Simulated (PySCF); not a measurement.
**TeBr: changing the method**

Aim: see what other levels and later steps give for TeBr.

Computed with PySCF 2.14.0. Level: method and basis as typed in the scripts.

7 further runs of the same task are left out: 7 that didn't finish.

## 1. Starting geometry

TeBr: 2 atoms, charge 0, spin multiplicity 2.

Bond lengths: Te1–Br2 2.435 Å.

## 2. The base run

File input.py:

```python
from pyscf import gto, dft

mol = gto.M(
    atom='Te 0 0 0; Br 0 0 2.435',
    basis='lanl2dz',
    ecp={'Te': 'lanl2dz', 'Br': 'lanl2dz'},
    charge=0,
    spin=1,
    verbose=4,
)
mf = dft.UKS(mol, xc='lda,vwn')
mf = mf.newton()
mf.kernel()
mf.stability(internal=True, external=True)
mf.dip_moment()
print('orbital energies (hartree):', [e[max(0, n-3):n+3].round(4) for e, n in zip(mf.mo_energy, mol.nelec)])
```

Started as:

```bash
$ python input.py
```

The program printed:

```text
PySCF version 2.14.0

[INPUT] verbose = 4
[INPUT] num. atoms = 2
[INPUT] num. electrons = 13
[INPUT] charge = 0
[INPUT] spin (= nelec alpha-beta = 2S) = 1
[INPUT] symmetry False subgroup None
[INPUT] Mole.unit = angstrom
[INPUT] Symbol           X                Y                Z      unit          X                Y                Z       unit  Magmom
[INPUT]  1 Te     0.000000000000   0.000000000000   0.000000000000 AA    0.000000000000   0.000000000000   0.000000000000 Bohr   0.0
[INPUT]  2 Br     0.000000000000   0.000000000000   2.435000000000 AA    0.000000000000   0.000000000000   4.601483113316 Bohr   0.0

nuclear repulsion = 9.12749193373306
number of shells = 8
number of NR pGTOs = 24
number of NR cGTOs = 16
basis = lanl2dz
ecp = {'Te': 'lanl2dz', 'Br': 'lanl2dz'}

******** <class 'pyscf.soscf.newton_ah.SecondOrderUKS'> ********
method = SecondOrderUKS
initial guess = minao
damping factor = 0
level_shift factor = 0
DIIS = <class 'pyscf.scf.diis.CDIIS'>
diis_start_cycle = 1
diis_space = 8
diis_damp = 0
SCF conv_tol = 1e-09
SCF conv_tol_grad = None
SCF max_cycles = 50
direct_scf = True
direct_scf_tol = 1e-13
number electrons alpha = 7  beta = 6
XC library pyscf.dft.libxc version 7.0.0
    S. Lehtola, C. Steigemann, M. J.T. Oliveira, and M. A.L. Marques.,  SoftwareX 7, 1–5 (2018)
XC functionals = lda,vwn
    P. A. M. Dirac.,  Math. Proc. Cambridge Philos. Soc. 26, 376 (1930)
    F. Bloch.,  Z. Phys. 57, 545 (1929)
    S. H. Vosko, L. Wilk, and M. Nusair.,  Can. J. Phys. 58, 1200 (1980)
radial grids:
    Treutler-Ahlrichs [JCP 102, 346 (1995); DOI:10.1063/1.469408] (M4) radial grids

becke partition: Becke, JCP 88, 2547 (1988); DOI:10.1063/1.454033
pruning grids: <function nwchem_prune>
grids dens level: 3
symmetrized grids: False
atomic radii adjust function: <function treutler_atomic_radii_adjust>
small_rho_cutoff = 0
******** <class 'pyscf.dft.uks.UKS'> Newton solver flags ********
SCF tol = 1e-09
conv_tol_grad = None
max. SCF cycles = 50
direct_scf = True
direct_scf_tol = 1e-13
max_cycle_inner = 12
max_stepsize = 0.05
ah_start_tol = 1e+09
ah_level_shift = 0
ah_conv_tol = 1e-12
ah_lindep = 1e-14
ah_start_cycle = 1
ah_max_cycle = 40
ah_grad_trust_region = 2.5
kf_interval = 4
kf_trust_region = 5
canonicalization = True
Set conv_tol_grad to 3.16228e-05
tot grids = 42384
[... the frontier-level lines of each cycle are left out ...]

Initial guess E= -20.5567382249837  |g|= 0.735182
macro= 0  E= -21.0882868486659  delta_E= -0.531549  |g|= 0.29931  3 KF 17 JK
macro= 1  E= -21.118607176313  delta_E= -0.0303203  |g|= 0.000653672  4 KF 13 JK
macro= 2  E= -21.1186073308876  delta_E= -1.54575e-07  |g|= 0.000234003  1 KF 5 JK
macro= 3  E= -21.1186073308876  delta_E= -2.13163e-14  |g|= 1.12724e-05  1 KF 2 JK
Canonicalize SCF orbitals
macro X = 4  E=-21.1186073308876  |g|= 1.12724e-05  total 10 KF 42 JK

converged SCF energy = -21.1186073308876  <S^2> = 0.7505176  2S+1 = 2.0005175
uhf_internal: lowest eigs of H = [1.86356335e-07 1.02417086e-01 2.07003413e-01]
<class 'pyscf.soscf.newton_ah.SecondOrderUKS'> wavefunction is stable in the internal stability analysis

WARN: Not enough eigenvectors (len(x0)=1, nroots=3)

uhf_real2complex: lowest eigs of H = [0.19787569]
<class 'pyscf.soscf.newton_ah.SecondOrderUKS'> wavefunction is stable in the real -> complex stability analysis
uhf_external: lowest eigs of H = [-0.02508915 -0.0130583   0.03865047]
<class 'pyscf.soscf.newton_ah.SecondOrderUKS'> wavefunction has an UHF/UKS -> GHF/GKS instability
Dipole moment(X, Y, Z, Debye): -0.00000,  0.00000, -1.02195
orbital energies (hartree): [array([-0.3073, -0.2336, -0.2055, -0.1362,  0.2618,  0.2769]), array([-0.3092, -0.3032, -0.1955, -0.2027, -0.1263,  0.2697])]
```

Wall time 2.4 s (1 thread, shared host).

In short: E(SCF) = -21.118607 Eh, 4 macro-iterations, ⟨S²⟩ = 0.751, μ = 1.02 D, internal stable; real -> complex stable; UHF/UKS -> GHF/GKS unstable.

The bond length is a typed value, not an optimised one.

## 3. MP2 (UHF)

Run 1 changes step after the SCF: stability → mp2; SCF type: UKS → UHF; functional: lda,vwn → none (Hartree–Fock).

input.py: that of step 2 with these lines changed.

```diff
@@ -1,2 +1,2 @@
-from pyscf import gto, dft
+from pyscf import gto, scf, mp
 
@@ -10,6 +10,6 @@
 )
-mf = dft.UKS(mol, xc='lda,vwn')
+mf = scf.UHF(mol)
 mf = mf.newton()
 mf.kernel()
-mf.stability(internal=True, external=True)
+mp.MP2(mf).kernel()
 mf.dip_moment()
```

Started as:

```bash
$ python input.py
```

The program printed:

```text
[... 20 set-up lines left out, the same as in an earlier log ...]
******** <class 'pyscf.soscf.newton_ah.SecondOrderUHF'> ********
method = SecondOrderUHF
[... 13 set-up lines left out, the same as in an earlier log ...]
******** <class 'pyscf.scf.uhf.UHF'> Newton solver flags ********
[... 18 set-up lines left out, the same as in an earlier log ...]
[... the frontier-level lines of each cycle are left out ...]
[... 1 set-up line left out, the same as in an earlier log ...]
[... 1 set-up line left out, the same as in an earlier log ...]
[... 1 set-up line left out, the same as in an earlier log ...]
Initial guess E= -20.640169480549  |g|= 0.487489
macro= 0  E= -20.7652878344637  delta_E= -0.125118  |g|= 0.142634  3 KF 18 JK
macro= 1  E= -20.774125925691  delta_E= -0.00883809  |g|= 0.00081311  3 KF 12 JK
macro= 2  E= -20.7741259332669  delta_E= -7.57586e-09  |g|= 6.36397e-05  1 KF 4 JK
macro= 3  E= -20.7741259332669  delta_E= -7.10543e-15  |g|= 6.80187e-06  1 KF 2 JK
Canonicalize SCF orbitals
macro X = 4  E=-20.7741259332669  |g|= 6.80187e-06  total 9 KF 41 JK
converged SCF energy = -20.7741259332669  <S^2> = 0.7561154  2S+1 = 2.0061061

******** <class 'pyscf.mp.ump2.UMP2'> ********
nocc = (np.int64(7), np.int64(6)), nmo = (16, 16)
E(UMP2) = -20.8166726559403  E_corr = -0.0425467226734686
E(SCS-UMP2) = -20.818339600587  E_corr = -0.0442136673201872
E_corr(same-spin) = -0.00789507679381738
E_corr(oppo-spin) = -0.0346516458796512
Dipole moment(X, Y, Z, Debye): -0.00000,  0.00000, -2.28822
orbital energies (hartree): [array([-0.46  , -0.378 , -0.3432,  0.0111,  0.4315,  0.4348]), array([-0.4552, -0.4357, -0.3216, -0.0405,  0.029 ,  0.4453])]
```

Run time: 0.7 s. Hardware: 1 thread, shared host.

This run: E(SCF) = -20.774126 Eh, 4 macro-iterations, E(MP2) − E(SCF) = -0.04255 Eh, ⟨S²⟩ = 0.756, μ = 2.29 D (of the SCF density).

## 4. Hcth407

Run 2 changes functional: lda,vwn → hcth407.

input.py: that of step 2 with these lines changed.

```diff
@@ -10,3 +10,3 @@
 )
-mf = dft.UKS(mol, xc='lda,vwn')
+mf = dft.UKS(mol, xc='hcth407')
 mf = mf.newton()
```

Started as:

```bash
$ python input.py
```

The program printed:

```text
[... 37 set-up lines left out, the same as in an earlier log ...]
XC functionals = hcth407
    A. D. Boese and N. C. Handy.,  J. Chem. Phys. 114, 5497 (2001)
[... 29 set-up lines left out, the same as in an earlier log ...]
[... the frontier-level lines of each cycle are left out ...]
[... 1 set-up line left out, the same as in an earlier log ...]
[... 1 set-up line left out, the same as in an earlier log ...]
[... 1 set-up line left out, the same as in an earlier log ...]
Initial guess E= -20.773221081376  |g|= 0.730619
macro= 0  E= -21.263936051324  delta_E= -0.490715  |g|= 0.275911  3 KF 17 JK
macro= 1  E= -21.342296110082  delta_E= -0.0783601  |g|= 0.0274237  3 KF 9 JK
macro= 2  E= -21.3423541868518  delta_E= -5.80768e-05  |g|= 0.000574295  2 KF 8 JK
macro= 3  E= -21.342354186853  delta_E= -1.112e-12  |g|= 1.12804e-05  1 KF 2 JK
Canonicalize SCF orbitals
macro X = 4  E=-21.342354186853  |g|= 1.12804e-05  total 10 KF 41 JK

converged SCF energy = -21.342354186853  <S^2> = 0.75123885  2S+1 = 2.0012385
uhf_internal: lowest eigs of H = [-3.30266403e-06  1.05746392e-01  2.02741615e-01]
<class 'pyscf.soscf.newton_ah.SecondOrderUKS'> wavefunction is stable in the internal stability analysis

WARN: Not enough eigenvectors (len(x0)=1, nroots=3)

uhf_real2complex: lowest eigs of H = [0.1980659]
<class 'pyscf.soscf.newton_ah.SecondOrderUKS'> wavefunction is stable in the real -> complex stability analysis
uhf_external: lowest eigs of H = [-0.03073678 -0.01042086  0.03975183]
<class 'pyscf.soscf.newton_ah.SecondOrderUKS'> wavefunction has an UHF/UKS -> GHF/GKS instability
Dipole moment(X, Y, Z, Debye): -0.00000,  0.00000, -1.06637
orbital energies (hartree): [array([-0.3077, -0.2396, -0.2104, -0.1403,  0.2631,  0.287 ]), array([-0.3093, -0.3029, -0.1984, -0.2044, -0.1287,  0.2597])]
```

Wall time 4 s (1 thread, shared host).

This run: E(SCF) = -21.342354 Eh, 4 macro-iterations, ⟨S²⟩ = 0.751, μ = 1.07 D, internal stable; real -> complex stable; UHF/UKS -> GHF/GKS unstable.

## 5. M062x

Run 3 changes functional: lda,vwn → m062x.

input.py: that of step 2 with these lines changed.

```diff
@@ -10,3 +10,3 @@
 )
-mf = dft.UKS(mol, xc='lda,vwn')
+mf = dft.UKS(mol, xc='m062x')
 mf = mf.newton()
```

Started as:

```bash
$ python input.py
```

The program printed:

```text
[... 37 set-up lines left out, the same as in an earlier log ...]
XC functionals = m062x
    Y. Zhao and D. G. Truhlar.,  Theor. Chem. Acc. 120, 215 (2008)
    Y. Zhao and D. G. Truhlar.,  Theor. Chem. Acc. 120, 215 (2008)
[... 29 set-up lines left out, the same as in an earlier log ...]
[... the frontier-level lines of each cycle are left out ...]
[... 1 set-up line left out, the same as in an earlier log ...]
[... 1 set-up line left out, the same as in an earlier log ...]
[... 1 set-up line left out, the same as in an earlier log ...]
Initial guess E= -20.7687778252578  |g|= 0.581445
macro= 0  E= -21.0806117607727  delta_E= -0.311834  |g|= 0.27108  3 KF 17 JK
macro= 1  E= -21.1023242033202  delta_E= -0.0217124  |g|= 0.00734263  3 KF 10 JK
macro= 2  E= -21.1023286509742  delta_E= -4.44765e-06  |g|= 0.00021413  3 KF 15 JK
macro= 3  E= -21.1023287298538  delta_E= -7.88796e-08  |g|= 0.000206733  1 KF 4 JK
macro= 4  E= -21.1023287298539  delta_E= -1.13687e-13  |g|= 1.22555e-05  1 KF 2 JK
Canonicalize SCF orbitals
macro X = 5  E=-21.1023287298539  |g|= 1.22555e-05  total 12 KF 54 JK
converged SCF energy = -21.1023287298539  <S^2> = 0.75168668  2S+1 = 2.001686
uhf_internal: lowest eigs of H = [2.07031615e-04 1.31994197e-01 2.22155443e-01]
<class 'pyscf.soscf.newton_ah.SecondOrderUKS'> wavefunction is stable in the internal stability analysis
uhf_real2complex: lowest eigs of H = [-0.02172407  0.06552572  0.07043748]
<class 'pyscf.soscf.newton_ah.SecondOrderUKS'> wavefunction has an real -> complex instability
uhf_external: lowest eigs of H = [-0.02898548 -0.01888531  0.04480112]
<class 'pyscf.soscf.newton_ah.SecondOrderUKS'> wavefunction has an UHF/UKS -> GHF/GKS instability
Dipole moment(X, Y, Z, Debye): -0.00000,  0.00000, -1.79823
orbital energies (hartree): [array([-0.3891, -0.3047, -0.2801, -0.0736,  0.3287,  0.3404]), array([-0.3857, -0.3774, -0.2736, -0.1468, -0.0627,  0.3268])]
```

Run time: 8.5 s. Hardware: 1 thread, shared host.

Outcome: E(SCF) = -21.102329 Eh, 5 macro-iterations, ⟨S²⟩ = 0.752, μ = 1.80 D, internal stable; real -> complex unstable; UHF/UKS -> GHF/GKS unstable.

## 6. 0.5*hf+0.5*b88,lyp

Run 4 changes functional: lda,vwn → 0.5*hf+0.5*b88,lyp.

input.py: that of step 2 with these lines changed.

```diff
@@ -10,3 +10,3 @@
 )
-mf = dft.UKS(mol, xc='lda,vwn')
+mf = dft.UKS(mol, xc='0.5*hf+0.5*b88,lyp')
 mf = mf.newton()
```

Started as:

```bash
$ python input.py
```

The program printed:

```text
[... 37 set-up lines left out, the same as in an earlier log ...]
XC functionals = 0.5*hf+0.5*b88,lyp
    A. D. Becke.,  Phys. Rev. A 38, 3098 (1988)
    C. Lee, W. Yang, and R. G. Parr.,  Phys. Rev. B 37, 785 (1988)
    B. Miehlich, A. Savin, H. Stoll, and H. Preuss.,  Chem. Phys. Lett. 157, 200 (1989)
[... 29 set-up lines left out, the same as in an earlier log ...]
[... the frontier-level lines of each cycle are left out ...]
[... 1 set-up line left out, the same as in an earlier log ...]
[... 1 set-up line left out, the same as in an earlier log ...]
[... 1 set-up line left out, the same as in an earlier log ...]
Initial guess E= -20.7946835571561  |g|= 0.569815
macro= 0  E= -21.084657158358  delta_E= -0.289974  |g|= 0.276122  3 KF 17 JK
macro= 1  E= -21.1053260938891  delta_E= -0.0206689  |g|= 0.00900412  3 KF 9 JK
macro= 2  E= -21.1053314864665  delta_E= -5.39258e-06  |g|= 6.5035e-05  2 KF 8 JK
macro= 3  E= -21.1053314864665  delta_E= 3.55271e-15  |g|= 2.72145e-06  1 KF 2 JK
Canonicalize SCF orbitals
macro X = 4  E=-21.1053314864665  |g|= 2.72145e-06  total 10 KF 41 JK
converged SCF energy = -21.1053314864665  <S^2> = 0.7515346  2S+1 = 2.001534
uhf_internal: lowest eigs of H = [1.00061416e-06 1.14795646e-01 2.30417904e-01]
<class 'pyscf.soscf.newton_ah.SecondOrderUKS'> wavefunction is stable in the internal stability analysis
uhf_real2complex: lowest eigs of H = [-0.00292574  0.08280972  0.08444537]
<class 'pyscf.soscf.newton_ah.SecondOrderUKS'> wavefunction has an real -> complex instability
uhf_external: lowest eigs of H = [-0.02096501 -0.01011707  0.04701722]
<class 'pyscf.soscf.newton_ah.SecondOrderUKS'> wavefunction has an UHF/UKS -> GHF/GKS instability
Dipole moment(X, Y, Z, Debye): -0.00000,  0.00000, -1.80622
orbital energies (hartree): [array([-0.3912, -0.3141, -0.2833, -0.0693,  0.3408,  0.3482]), array([-0.3874, -0.3749, -0.2708, -0.1352, -0.0582,  0.3451])]
```

Wall time 4.1 s (1 thread, shared host).

Outcome: E(SCF) = -21.105331 Eh, 4 macro-iterations, ⟨S²⟩ = 0.752, μ = 1.81 D, internal stable; real -> complex unstable; UHF/UKS -> GHF/GKS unstable.

## 7. Gradient

Run 5 changes step after the SCF: stability → gradient.

input.py: that of step 2 with these lines changed.

```diff
@@ -13,3 +13,5 @@
 mf.kernel()
-mf.stability(internal=True, external=True)
+g = mf.nuc_grad_method()
+g.grid_response = True
+g.kernel()
 mf.dip_moment()
```

Started as:

```bash
$ python input.py
```

The program printed:

```text
[... 77 set-up lines left out, the same as in an earlier log ...]
macro= 0  E= -21.0882868486659  delta_E= -0.531549  |g|= 0.29931  3 KF 17 JK
macro= 1  E= -21.118607176313  delta_E= -0.0303203  |g|= 0.000653672  4 KF 13 JK
macro= 2  E= -21.1186073308876  delta_E= -1.54575e-07  |g|= 0.000234003  1 KF 5 JK
macro= 3  E= -21.1186073308876  delta_E= -2.13163e-14  |g|= 1.12724e-05  1 KF 2 JK
Canonicalize SCF orbitals
macro X = 4  E=-21.1186073308876  |g|= 1.12724e-05  total 10 KF 42 JK

converged SCF energy = -21.1186073308876  <S^2> = 0.7505176  2S+1 = 2.0005175

******** <class 'pyscf.grad.uks.Gradients'> for <class 'pyscf.soscf.newton_ah.SecondOrderUKS'> ********
unit = Eh/Bohr
grid_response = True
--------------- SecondOrderUKS gradients ---------------
         x                y                z
0 Te     0.0000000000    -0.0000000000     0.0543110101
1 Br    -0.0000000000     0.0000000000    -0.0543110101
----------------------------------------------
Dipole moment(X, Y, Z, Debye): -0.00000,  0.00000, -1.02195
orbital energies (hartree): [array([-0.3073, -0.2336, -0.2055, -0.1362,  0.2618,  0.2769]), array([-0.3092, -0.3032, -0.1955, -0.2027, -0.1263,  0.2697])]
```

Run time: 1.9 s. Hardware: 1 thread, shared host.

Result: E(SCF) = -21.118607 Eh (no change), 4 macro-iterations, ⟨S²⟩ = 0.751, μ = 1.02 D, gradient on the second atom -0.0543 Eh/bohr.

## 8. M06l

Run 6 changes functional: lda,vwn → m06l.

input.py: that of step 2 with these lines changed.

```diff
@@ -10,3 +10,3 @@
 )
-mf = dft.UKS(mol, xc='lda,vwn')
+mf = dft.UKS(mol, xc='m06l')
 mf = mf.newton()
```

Started as:

```bash
$ python input.py
```

The program printed:

```text
[... 37 set-up lines left out, the same as in an earlier log ...]
XC functionals = m06l
    Y. Zhao and D. G. Truhlar.,  J. Chem. Phys. 125, 194101 (2006)
    Y. Zhao and D. G. Truhlar.,  J. Chem. Phys. 125, 194101 (2006)
[... 30 set-up lines left out, the same as in an earlier log ...]
[... the frontier-level lines of each cycle are left out ...]
[... 1 set-up line left out, the same as in an earlier log ...]
[... 1 set-up line left out, the same as in an earlier log ...]
[... 1 set-up line left out, the same as in an earlier log ...]
Initial guess E= -20.638630018706  |g|= 0.710771
macro= 0  E= -21.1504455151136  delta_E= -0.511815  |g|= 0.294729  3 KF 17 JK
macro= 1  E= -21.1779169575975  delta_E= -0.0274714  |g|= 0.0131883  3 KF 9 JK
macro= 2  E= -21.1779196631303  delta_E= -2.70553e-06  |g|= 0.000168671  2 KF 10 JK
macro= 3  E= -21.1779120926181  delta_E= 7.57051e-06  |g|= 0.000368589  2 KF 8 JK
macro= 4  E= -21.1779231844303  delta_E= -1.10918e-05  |g|= 0.000391563  2 KF 8 JK
macro= 5  E= -21.1779233216386  delta_E= -1.37208e-07  |g|= 6.15745e-05  1 KF 9 JK
macro= 6  E= -21.1779233228412  delta_E= -1.20266e-09  |g|= 2.62529e-05  1 KF 3 JK
macro= 7  E= -21.1779233228412  delta_E= 1.42109e-14  |g|= 6.3432e-06  1 KF 2 JK
Canonicalize SCF orbitals
macro X = 8  E=-21.1779233228412  |g|= 6.3432e-06  total 16 KF 75 JK
converged SCF energy = -21.1779233228412  <S^2> = 0.75083205  2S+1 = 2.0008319
uhf_internal: lowest eigs of H = [1.97986684e-04 1.18801993e-01 2.12664077e-01]
<class 'pyscf.soscf.newton_ah.SecondOrderUKS'> wavefunction is stable in the internal stability analysis

WARN: Not enough eigenvectors (len(x0)=1, nroots=3)

uhf_real2complex: lowest eigs of H = [0.00615232]
<class 'pyscf.soscf.newton_ah.SecondOrderUKS'> wavefunction is stable in the real -> complex stability analysis
uhf_external: lowest eigs of H = [-0.00849297 -0.00822907  0.04466001]
<class 'pyscf.soscf.newton_ah.SecondOrderUKS'> wavefunction has an UHF/UKS -> GHF/GKS instability
Dipole moment(X, Y, Z, Debye): -0.00000,  0.00000, -1.17072
orbital energies (hartree): [array([-0.3136, -0.2423, -0.2131, -0.1187,  0.3119,  0.3137]), array([-0.3125, -0.3091, -0.2021, -0.1985, -0.1129,  0.3091])]
```

It took 10 s on 1 thread, shared host.

This run: E(SCF) = -21.177923 Eh, 8 macro-iterations, ⟨S²⟩ = 0.751, μ = 1.17 D, internal stable; real -> complex stable; UHF/UKS -> GHF/GKS unstable.

## 9. All runs together

| run | E(SCF) (hartree) | from base (eV) | cycles | gap, α spin (eV) | SCF dipole (D) | after the SCF |
| --- | --- | --- | --- | --- | --- | --- |
| base | -21.118607 | 0 | 4 macro | 1.89 | 1.02 | unstable: UHF/UKS -> GHF/GKS |
| MP2 (UHF) | -20.774126 | not comparable | 4 macro | 9.64 | 2.29 | MP2 correlation -1.158 eV |
| hcth407 | -21.342354 | not comparable | 4 macro | 1.91 | 1.07 | unstable: UHF/UKS -> GHF/GKS |
| m062x | -21.102329 | not comparable | 5 macro | 5.62 | 1.80 | unstable: real -> complex, UHF/UKS -> GHF/GKS |
| 0.5*hf+0.5*b88,lyp | -21.105331 | not comparable | 4 macro | 5.82 | 1.81 | unstable: real -> complex, UHF/UKS -> GHF/GKS |
| gradient | -21.118607 | 0.0000 | 4 macro | 1.89 | 1.02 | n/a |
| m06l | -21.177923 | not comparable | 8 macro | 2.57 | 1.17 | unstable: UHF/UKS -> GHF/GKS |

Wall time on 1 thread, shared host, start-up included: base 2.4 s; MP2 (UHF) 0.7 s; hcth407 4 s; m062x 8.5 s; 0.5*hf+0.5*b88,lyp 4.1 s; gradient 1.9 s; m06l 10 s.

In words: The α-spin gap between the frontier levels is 1.9 eV with lda,vwn (0 % exact exchange) and 5.6 eV with m062x (54 %): exact exchange opens it. A lower total energy from another functional means nothing by itself. The dearest run is “m06l”, at 10 s against 2.4 s.
